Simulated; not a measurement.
# InI2Br: guest atoms put in, part 2 of 2

This session takes InI2Br and sets out to relax the crystal, test it as a host for K and test it as a host for Ca.

DFT r2SCAN, scalar-relativistic, plane waves, PAW. Earlier steps stand in the parts before.

### Step 7. Quick check of gap, pressure and forces

File input.yaml:

```yaml
crystal:
  lattice:
    - [7.1341335628, 0.0, 0.0]
    - [-3.5547622807, 6.3035494445, 0.0]
    - [-3.4926809318, -2.0516266757, 7.8868215731]
  atoms:
    - { symbol: In, position: [0.5941629616, 0.2974971205, 0.885761425] }
    - { symbol: In, position: [0.2576106791, 0.6259944173, 0.884956696] }
    - { symbol: I, position: [0.4285037661, 0.0329366487, 0.1066395814] }
    - { symbol: I, position: [0.1223278165, 0.2314175376, 0.6703288047] }
    - { symbol: I, position: [0.7802589246, 0.551432475, 0.6695323853] }
    - { symbol: I, position: [0.4495144838, 0.8924582661, 0.6741294278] }
    - { symbol: Br, position: [0.6817985705, 0.6525611708, 0.0828345727] }
    - { symbol: Br, position: [0.0551616466, 0.4003288815, 0.0822390013] }
    - { symbol: K, position: [0.9244615976, 0.4705593218, 0.3786267099] }
basis:
  ecutwfc: 500
kpoints:
  mp_grid: { grid: [4, 4, 2] }
hamiltonian:
  xc: r2scan
scf:
  occupations: { method: gaussian, width: 0.1 }
output:
  forces: true
  stress: true
  eigenvalues: true
```

Launch:

```console
$ dft run input.yaml --threads 2 --pin off --max-ram 5120MiB --backend cpu --events-out ev --progress --plain --runs-dir out
```

Standard output, cut to the lines that bear on the results:

```text
Warning: RAYON_NUM_THREADS=2 ignored (pool sized by the plan → 2); use --threads N
[...]
Pseudopotentials: kind: paw
Pseudopotential: In, paw, valence charge 13, recommended cutoff 500 eV (meta_gga), In.paw
Pseudopotential: I, paw, valence charge 17, recommended cutoff 500 eV (meta_gga), I.paw
Pseudopotential: Br, paw, valence charge 7, recommended cutoff 500 eV (meta_gga), Br.paw
Pseudopotential: K, paw, valence charge 9, recommended cutoff 500 eV (meta_gga), K.paw
Functional definition: r2SCAN
[...]
Crystal: 9 atoms, lattice volume = 354.673 Å³
Basis set: ecut = 500 eV, 8963 PW (Γ), exchange–correlation on 216×216×288 points (64 copies of the dense FFT grid, shifted against one another)
Bands: 71, of which v1, the nominal top of the filled ones, is band 59 counted from 1 (58 counted from 0)
Symmetry: 1 space group operations
[...]
SCF converged after 11 iterations
Free energy (F): -48471.517849 eV
[...]
E sigma→0 (E₀):  -48471.495234 eV
Entropy (-TS):   -0.045229 eV (-5.025 meV/atom)
Fermi energy:    5.540824 eV
[...]
--- Forces (eV/Å), atoms counted from 1 ---
  atom   1  In    -0.01881770    -0.07091993    -0.17008777
  atom   2  In     0.01794436     0.05255255     0.00433177
  atom   3  I     -0.51506308    -0.21764025     0.39095846
  atom   4  I     -0.18578455    -0.46504555    -0.33732880
  atom   5  I     -0.43739889     0.34052469    -0.24061167
  atom   6  I      0.54517308     0.13130398    -0.38313590
  atom   7  Br     0.17740360     0.30446968     0.40682440
  atom   8  Br     0.23310169    -0.28371647     0.43111637
[...]
--- Stress (GPa, compression-positive) ---
        2.660961       0.101083       0.003674
        0.101083       2.503281       0.206785
        0.003674       0.206785       3.398107
  P = ⅓ Tr σ = 2.8541 GPa (28.541 kbar)
--- Band table (eV; the first three rows and the last of 20) ---
[...]
```

Wall time 33 s (2 threads of Intel Xeon 6975P-C (Granite Rapids), shared host); peak memory 1.6 GiB.

### Step 8. Next: 1 Ca put on empty site 1 in one host cell

The empty site lies 2.98 Å from the nearest host atom; the cell of 1 host cell is widened for the start only if the site is tight.

The cell holds 2 In, 4 I, 2 Br, 1 Ca: a = 7.134 Å, b = 7.237 Å, c = 8.155 Å, α = 90.50°, β = 115.36°, γ = 119.42°.

### Step 9. A first look at the start

File input.yaml:

```yaml
crystal:
  lattice:
    - [7.1341335628, 0.0, 0.0]
    - [-3.5547622807, 6.3035494445, 0.0]
    - [-3.4926809318, -2.0516266757, 7.0773487041]
  atoms:
    - { symbol: In, position: [0.58564719, 0.29324449, 0.87269537] }
    - { symbol: In, position: [0.24903492, 0.62171183, 0.8717986] }
    - { symbol: I, position: [0.43645308, 0.0369064, 0.1188365] }
    - { symbol: I, position: [0.09775289, 0.21914524, 0.63262261] }
    - { symbol: I, position: [0.75562463, 0.53913053, 0.6317351] }
    - { symbol: I, position: [0.42522287, 0.88032745, 0.63685793] }
    - { symbol: Br, position: [0.68797337, 0.65564476, 0.09230879] }
    - { symbol: Br, position: [0.06129205, 0.4033903, 0.0916451] }
    - { symbol: Ca, position: [0.1666666667, 0.1, 0.3] }
basis:
  ecutwfc: 500
kpoints:
  mp_grid: { grid: [4, 4, 4] }
hamiltonian:
  xc: r2scan
scf:
  occupations: { method: gaussian, width: 0.1 }
output:
  forces: true
  stress: true
  eigenvalues: true
```

Launch:

```console
$ dft run input.yaml --threads 2 --pin off --max-ram 5120MiB --backend cpu --events-out ev --progress --plain --runs-dir out
```

Standard output, cut to the lines that bear on the results:

```text
Warning: RAYON_NUM_THREADS=2 ignored (pool sized by the plan → 2); use --threads N
[...]
[... 4 set-up lines as earlier in the session ...]
Pseudopotential: Ca, paw, valence charge 10, recommended cutoff 500 eV (meta_gga), Ca.paw
[... 1 set-up line as earlier in the session ...]
[...]
Crystal: 9 atoms, lattice volume = 318.271 Å³
Basis set: ecut = 500 eV, 8031 PW (Γ), exchange–correlation on 216×216×240 points (64 copies of the dense FFT grid, shifted against one another)
Bands: 71, of which v1, the nominal top of the filled ones, is band 59 counted from 1 (58 counted from 0)
[... 1 set-up line as earlier in the session ...]
[...]
SCF converged after 10 iterations
Free energy (F): -48751.177399 eV
[...]
E sigma→0 (E₀):  -48751.161869 eV
Entropy (-TS):   -0.031061 eV (-3.451 meV/atom)
Fermi energy:    6.916693 eV
[...]
--- Forces (eV/Å), atoms counted from 1 ---
  atom   1  In     0.07457816    -0.08104678    -0.36150871
  atom   2  In    -0.05410201     0.20130731    -0.42486483
  atom   3  I     -0.53436496     0.19698457     1.14892933
  atom   4  I     -0.17067463    -0.70012305    -0.96934476
  atom   5  I     -0.60114196     0.21963417    -0.98467410
  atom   6  I      0.48418239     0.38301688    -1.09058879
  atom   7  Br     0.57704686     0.64872619     1.24249685
  atom   8  Br     0.26510403    -0.84922662     1.24689651
[...]
--- Stress (GPa, compression-positive) ---
        4.390319      -0.065258      -0.435227
       -0.065258       3.379350       0.078466
       -0.435226       0.078467       4.223024
  P = ⅓ Tr σ = 3.9976 GPa (39.976 kbar)
--- Band table (eV; the first three rows and the last of 36) ---
[...]
```

It took 50 s on 2 threads of Intel Xeon 6975P-C (Granite Rapids), shared host; peak memory 1.6 GiB.

### Step 10. Case: 1 Ca put on empty site 2 in one host cell

The empty site lies 2.94 Å from the nearest host atom; the cell of 1 host cell is widened for the start only if the site is tight.

The cell holds 2 In, 4 I, 2 Br, 1 Ca: a = 7.134 Å, b = 7.237 Å, c = 8.155 Å, α = 90.50°, β = 115.36°, γ = 119.42°.

### Step 11. Probe: one point at the start

input.yaml, as its differences from that of step 9:

```diff
@@ -14,3 +14,3 @@
     - { symbol: Br, position: [0.06129205, 0.4033903, 0.0916451] }
-    - { symbol: Ca, position: [0.1666666667, 0.1, 0.3] }
+    - { symbol: Ca, position: [0.9166666667, 0.4666666667, 0.3666666667] }
 basis:
```

Launch:

```console
$ dft run input.yaml --threads 2 --pin off --max-ram 5120MiB --backend cpu --events-out ev --progress --plain --runs-dir out
```

Standard output, cut to the lines that bear on the results:

```text
Warning: RAYON_NUM_THREADS=2 ignored (pool sized by the plan → 2); use --threads N
[...]
[... 6 set-up lines as earlier in the session ...]
[...]
Crystal: 9 atoms, lattice volume = 318.271 Å³
Basis set: ecut = 500 eV, 8031 PW (Γ), exchange–correlation on 216×216×240 points (64 copies of the dense FFT grid, shifted against one another)
Bands: 71, of which v1, the nominal top of the filled ones, is band 59 counted from 1 (58 counted from 0)
[... 1 set-up line as earlier in the session ...]
[...]
SCF converged after 9 iterations
Free energy (F): -48751.045462 eV
[...]
E sigma→0 (E₀):  -48751.033742 eV
Entropy (-TS):   -0.023440 eV (-2.604 meV/atom)
Fermi energy:    6.769365 eV
[...]
--- Forces (eV/Å), atoms counted from 1 ---
  atom   1  In    -0.05357914    -0.14916593    -0.44578009
  atom   2  In     0.01601025     0.09770534     0.13434433
  atom   3  I     -0.83758634    -0.18909675     0.95453305
  atom   4  I     -0.33476962    -0.66898367    -0.90793938
  atom   5  I     -0.67369861     0.62837546    -0.77518248
  atom   6  I      0.83990197     0.10812783    -0.99628813
  atom   7  Br     0.48852802     0.46049214     1.11245996
  atom   8  Br     0.24590487    -0.56820533     1.12360465
[...]
--- Stress (GPa, compression-positive) ---
        4.915763       0.193880      -0.000345
        0.193880       4.559583       0.359565
       -0.000345       0.359565       6.673041
  P = ⅓ Tr σ = 5.3828 GPa (53.828 kbar)
--- Band table (eV; the first three rows and the last of 36) ---
[...]
```

Run time: 49 s. Hardware: 2 threads of Intel Xeon 6975P-C (Granite Rapids), shared host; peak memory 1.6 GiB.

### Step 12. Outcome

The summary covers parts 1 to 2.

```
                                                               quantity                                                                        value
                                                           relaxed cell  a = 7.134 Å, b = 7.237 Å, c = 8.155 Å, α = 90.50°, β = 115.36°, γ = 119.42°
                                                   space group (0.01 Å)                                                                   P1 (No. 1)
                                                                 volume                                                                39.78 Å³/atom
formation energy (elements from runs with the same settings, not shown)                                                                -0.76 eV/atom
                               1 K put on empty site 1 in one host cell                                            last run: coarse probe, converged
                               1 K put on empty site 2 in one host cell                                            last run: coarse probe, converged
                              1 Ca put on empty site 1 in one host cell                                            last run: coarse probe, converged
                              1 Ca put on empty site 2 in one host cell                                            last run: coarse probe, converged
```

**Reading.** Relaxation left the volume within 0.5 % of the start. No energy is quoted for cases whose relaxation was not finished. Cases that were not finished in the time allowed give no energy. These runs have no spin-orbit coupling; with I it would split and shift bands. An odd count of electrons in a cell without spin polarisation forces a partly filled band, so those cells are metals by count; spin or a larger cell could change that.
